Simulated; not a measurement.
# Migration of H in SnO2

Aim: the barrier when interstitial H hops to an equivalent place in SnO2, in a supercell of 12 host sites with charge +1. The ends are relaxed and joined by a climbing-image nudged elastic band.

Method: DFT PBE, scalar-relativistic, plane waves, PAW.

2 further runs of the same task are left out: 2 set aside as unsound or not needed.

## 1. Starting point

Symmetry: P4_2/mnm, No. 136, tetragonal system. The conventional cell has a = 4.827 Å, b = 4.827 Å, c = 3.238 Å, α = 90.00°, β = 90.00°, γ = 90.00°. Sn (site symmetry mmm) is surrounded by 6 O at 2.09 Å. O (site symmetry m2m) is surrounded by 3 Sn at 2.09 Å.

Structure file:

```
CELL_PARAMETERS angstrom
4.82652 0.00000 0.00000
0.00000 4.82837 0.00000
0.00000 0.00000 3.23817
ATOMIC_POSITIONS crystal
Sn 0.50000 0.50000 0.50000
Sn 0.00000 0.00000 0.00000
O 0.30650 0.30666 0.00000
O 0.80650 0.19334 0.50000
O 0.19350 0.80666 0.50000
O 0.69350 0.69334 0.00000
```

It goes back to an entry of the Materials Project, which need not be the stable form.

It is the result of an earlier relaxation at this level (volume 12.58 Å³/atom; gap on the mesh: 0.68 eV).

## 2. The defect cell, relaxed

The supercell's rows are -1 0 1; 1 0 1; 0 1 -1 in vectors of the relaxed cell. Atom 13 is the H that will move.

input.yaml reads:

```yaml
crystal:
  lattice:
    - [-4.8265176449, 0.0, 3.2381666583]
    - [4.8265176449, 0.0, 3.2381666583]
    - [0.0, 4.828367602, -3.2381666583]
  atoms:
    - { symbol: Sn, position: [0.25, 0.75, 0.5] }
    - { symbol: Sn, position: [0.75, 0.25, 0.5] }
    - { symbol: Sn, position: [0.0, 0.0, 0.0] }
    - { symbol: Sn, position: [0.5, 0.5, 0.0] }
    - { symbol: O, position: [8.26909e-05, 0.3065789386, 0.3066616295] }
    - { symbol: O, position: [0.5000826909, 0.8065789386, 0.3066616295] }
    - { symbol: O, position: [0.9434210614, 0.7499173091, 0.1933383705] }
    - { symbol: O, position: [0.4434210614, 0.2499173091, 0.1933383705] }
    - { symbol: O, position: [0.5565789386, 0.7500826909, 0.8066616295] }
    - { symbol: O, position: [0.0565789386, 0.2500826909, 0.8066616295] }
    - { symbol: O, position: [0.9999173091, 0.6934210614, 0.6933383705] }
    - { symbol: O, position: [0.4999173091, 0.1934210614, 0.6933383705] }
    - { symbol: H, position: [0.3318429218, 0.4945831196, 0.3268521144] }
total_charge: 1
basis:
  ecutwfc: 420
  xc_grid: 2
kpoints:
  mp_grid: { grid: [3, 3, 3], shift: [0.0, 0.0, 0.0] }
hamiltonian:
  xc: pbe
scf:
  occupations: { method: gaussian, width: 0.02 }
output:
  forces: true
  stress: false
  eigenvalues: true
relax:
  adjacent_minimum: "off"
  f_tol: 0.02
  max_steps: 60
```

Run with:

```console
$ dft run input.yaml --threads 4 --pin off --max-ram 10240MiB --backend cpu --events-out ev --progress --plain --runs-dir out
```

Output, cut to the lines that bear on the results:

```text
Warning: RAYON_NUM_THREADS=4 ignored (pool sized by the plan → 4); use --threads N
[...]
Pseudopotentials: kind: paw
Pseudopotential: Sn, paw, valence charge 14, recommended cutoff 420 eV (normal), Sn.paw
Pseudopotential: O, paw, valence charge 6, recommended cutoff 420 eV (normal), O.paw
Pseudopotential: H, paw, valence charge 1, recommended cutoff 420 eV (normal), H.paw
Functional definition: PBE
[...]
Crystal: 13 atoms, lattice volume = 150.926 Å³
Basis set: ecut = 420 eV, 2975 PW (Γ), exchange–correlation on 80×80×80 points (8 copies of the dense FFT grid, shifted against one another)
Bands: 65, of which v1, the nominal top of the filled ones, is band 52 counted from 1 (51 counted from 0)
Symmetry: 1 space group operations
Space group: P1 (ITA 1), of the structure as read, at distance tolerance 5.3e-5 Å
k-points: 14 of 27 (time reversal used)
[...]
SCF iter   1: F=—  HF=-28659.435188 eV  |F-HF|=—  |Δ(HF+E_count)|=         —  Δρ=2.70e-2  dr2=1.15e0  ethr=1.77e-3  ⟨swp⟩=5.9  Hψ=3640  notcnv=0  defer=18
[...]
relax step   1: F+E_penalty+E_count = -28658.95672408 eV  Δ(F+E_penalty+E_count) = +0.000e0 eV  max|allowed force component| = 3.735e0 eV/Å  Δτ_max = 0.0000 Å  (8 SCF iters, dr2 threshold 1.00e-5 eV, accepted)
[...]
relax step   4: F+E_penalty+E_count = -28661.95068559 eV  Δ(F+E_penalty+E_count) = -8.829e-1 eV  max|allowed force component| = 1.110e0 eV/Å  Δτ_max = 0.1994 Å  (7 SCF iters, dr2 threshold 1.00e-4 eV, accepted)
[...]
relax step   5: F+E_penalty+E_count = -28662.34353346 eV  Δ(F+E_penalty+E_count) = -3.928e-1 eV  max|allowed force component| = 6.191e-1 eV/Å  Δτ_max = 0.1969 Å  (7 SCF iters, dr2 threshold 1.00e-4 eV, accepted)
[...]
SCF iter   7: F=-28662.479622 eV  HF=-28662.479622 eV  |F-HF|=7.92e-7  |Δ(HF+E_count)|=   7.93e-9  Δρ=2.69e-5  dr2=9.01e-7  ethr=1.84e-8  ⟨swp⟩=6.9  Hψ=3479  notcnv=0
[...]
```

## 3. The output, continued: H interstitial, charge +1, atoms relaxed

The log, continued, cut to the lines that bear on the results:

```text
relax step   6: F+E_penalty+E_count = -28662.47962235 eV  Δ(F+E_penalty+E_count) = -1.361e-1 eV  max|allowed force component| = 2.258e-1 eV/Å  Δτ_max = 0.2000 Å  (7 SCF iters, dr2 threshold 3.77e-5 eV, accepted)
[...]
relax step   8: F+E_penalty+E_count = -28662.52941992 eV  Δ(F+E_penalty+E_count) = -3.293e-3 eV  max|allowed force component| = 3.192e-2 eV/Å  Δτ_max = 0.0161 Å  (5 SCF iters, dr2 threshold 2.35e-6 eV, accepted)
[...]
relax step   9: F+E_penalty+E_count = -28662.52953860 eV  Δ(F+E_penalty+E_count) = -1.187e-4 eV  max|allowed force component| = 4.469e-3 eV/Å  Δτ_max = 0.0045 Å  (5 SCF iters, accepted)
SCF converged after 5 iterations
Free energy (F): -28662.529539 eV
[...]
E sigma→0 (E₀):  -28662.529539 eV
Fermi energy:    9.058606 eV
[...]
--- Forces (eV/Å), atoms counted from 1 ---
  atom   1  Sn    -0.00153585     0.00055983     0.00000288
[...]
    - { symbol: Sn, position: [-0.02661756172708913, -0.0054290926186127825, -0.01681320934810502] }
    - { symbol: Sn, position: [0.4885835872340605, 0.5097717434552975, -0.016812521598706755] }
    - { symbol: O, position: [-0.032130366684385035, 0.3082999460251172, 0.2787747520131615] }
    - { symbol: O, position: [0.47044257509565246, 0.8108728709838638, 0.27877512433955437] }
    - { symbol: O, position: [0.9247575109388619, 0.7740302225210595, 0.1988201308925416] }
    - { symbol: O, position: [0.442879310267814, 0.3024196392037337, 0.24533203922762511] }
    - { symbol: O, position: [0.5338963890271243, 0.7131068591157554, 0.7470363760170211] }
    - { symbol: O, position: [0.05893862342495543, 0.23121702068386413, 0.790188236725034] }
    - { symbol: O, position: [1.0117330907398503, 0.696772147118572, 0.7098175976249942] }
    - { symbol: O, position: [0.5130132179487074, 0.19805215527314718, 0.7098180504498329] }
    - { symbol: H, position: [0.4597317520874895, 0.4486016882896163, 0.4083679588205848] }
```

It took 51 s on 4 threads of Arm Neoverse V1, shared host; peak memory 0.59 GiB.

Step by step:

```csv
step,energy from step 1 (eV/cell),largest force component (eV/Å)
1,0.0000,3.7347
2,-1.1618,2.3361
3,-2.1111,3.5411
4,-2.9940,1.1101
5,-3.3868,0.6191
6,-3.5229,0.2258
7,-3.5694,0.1328
8,-3.5727,0.0319
9,-3.5728,0.0045
```

Step 1 is the start.

The atom that moved most is H13, by 0.93 Å.

## 4. Changed: ecutrho_ratio 8, n_extra_bands 8

input.yaml reads:

```yaml
crystal:
  lattice:
    - [-4.8265176449, 0.0, 3.2381666583]
    - [4.8265176449, 0.0, 3.2381666583]
    - [0.0, 4.828367602, -3.2381666583]
  atoms:
    - { symbol: Sn, position: [0.2265075343, 0.7602490699, 0.4867890631] }
    - { symbol: Sn, position: [0.7601072591, 0.2466188496, 0.5067585161] }
    - { symbol: Sn, position: [-0.0266175617, -0.0054290926, -0.0168132093] }
    - { symbol: Sn, position: [0.4885835872, 0.5097717435, -0.0168125216] }
    - { symbol: O, position: [-0.0321303667, 0.308299946, 0.278774752] }
    - { symbol: O, position: [0.4704425751, 0.810872871, 0.2787751243] }
    - { symbol: O, position: [0.9247575109, 0.7740302225, 0.1988201309] }
    - { symbol: O, position: [0.4428793103, 0.3024196392, 0.2453320392] }
    - { symbol: O, position: [0.533896389, 0.7131068591, 0.747036376] }
    - { symbol: O, position: [0.0589386234, 0.2312170207, 0.7901882367] }
    - { symbol: O, position: [1.0117330907, 0.6967721471, 0.7098175976] }
    - { symbol: O, position: [0.5130132179, 0.1980521553, 0.7098180504] }
    - { symbol: H, position: [0.4597317521, 0.4486016883, 0.4083679588] }
total_charge: 1
basis:
  ecutwfc: 420
  xc_grid: 2
  ecutrho_ratio: 8
kpoints:
  mp_grid: { grid: [3, 3, 3], shift: [0.0, 0.0, 0.0] }
hamiltonian:
  xc: pbe
scf:
  occupations: { method: gaussian, width: 0.02 }
  n_extra_bands: 8
output:
  forces: true
  eigenvalues: true
```

Run with:

```console
$ dft run input.yaml --threads 4 --pin off --max-ram 10240MiB --backend cpu --events-out ev --progress --plain --runs-dir out
```

Output, cut to the lines that bear on the results:

```text
Warning: the atoms were moved onto the symmetric positions of the space group found under crystal.symmetry.tolerance 1.0e-5 (fractional; no operation is sought that the atoms, as they stand in a round, miss by more than twice it, and no atom is moved by as much as it), and the run uses [...]
Warning: RAYON_NUM_THREADS=4 ignored (pool sized by the plan → 4); use --threads N
scf.n_extra_bands = 8 over 52 filled bands (N_el = 104.0): the run solves 60 bands
[...]
Pseudopotentials: kind: paw
Pseudopotential: Sn, paw, valence charge 14, recommended cutoff 420 eV (normal), Sn.paw
Pseudopotential: O, paw, valence charge 6, recommended cutoff 420 eV (normal), O.paw
Pseudopotential: H, paw, valence charge 1, recommended cutoff 420 eV (normal), H.paw
Functional definition: PBE
[...]
Crystal: 13 atoms, lattice volume = 150.926 Å³
Basis set: ecut = 420 eV, 2975 PW (Γ), exchange–correlation on 120×120×120 points (8 copies of the dense FFT grid, shifted against one another)
Bands: 60, of which v1, the nominal top of the filled ones, is band 52 counted from 1 (51 counted from 0)
Symmetry: 2 space group operations
Space group: Cm (ITA 8), of the structure as read, at distance tolerance 5.3e-5 Å
k-points: 10 of 27 (time reversal used)
[...]
SCF iter   1: F=—  HF=-28662.796713 eV  |F-HF|=—  |Δ(HF+E_count)|=         —  Δρ=2.19e-2  dr2=5.11e-1  ethr=1.77e-3  ⟨swp⟩=6.7  Hψ=2387  notcnv=0
[...]
SCF iter   9: F=-28662.529582 eV  HF=-28662.529581 eV  |F-HF|=7.56e-8  |Δ(HF+E_count)|=   3.12e-7  Δρ=5.74e-6  dr2=4.95e-8  ethr=9.62e-11  ⟨swp⟩=12.6  Hψ=3226  notcnv=0
[...]
SCF converged after 9 iterations
Free energy (F): -28662.529582 eV
[...]
E sigma→0 (E₀):  -28662.529582 eV
Fermi energy:    9.058652 eV
[...]
--- Forces (eV/Å), atoms counted from 1 ---
  atom   1  Sn    -0.00160929     0.00050952     0.00000000
  atom   2  Sn     0.00171561     0.00184683     0.00000000
  atom   3  Sn    -0.00100403     0.00018323     0.00001301
  atom   4  Sn    -0.00100403     0.00018323    -0.00001301
  atom   5  O     -0.00089140    -0.00118264     0.00101641
  atom   6  O     -0.00089140    -0.00118264    -0.00101641
  atom   7  O     -0.00005814    -0.00030077     0.00000000
  atom   8  O      0.00040523    -0.00448049     0.00000000
[...]
--- Band table (eV; the first three rows and the last of 10) ---
[...]
```

It took 3.7 s on 4 threads of Arm Neoverse V1, shared host; peak memory 0.61 GiB.

```csv
run,ending,energy change,gap (eV),force (eV/Å),cycles,time
step 2,converged,0,1.03,0.00,-,51 s
variant,converged,0.0 meV/atom,1.03,0.00,9,3.7 s
```

Changing the numerical grids and band count leaves the energy as it was (0.0 meV/atom).

(Continued in part 2 of 2.)
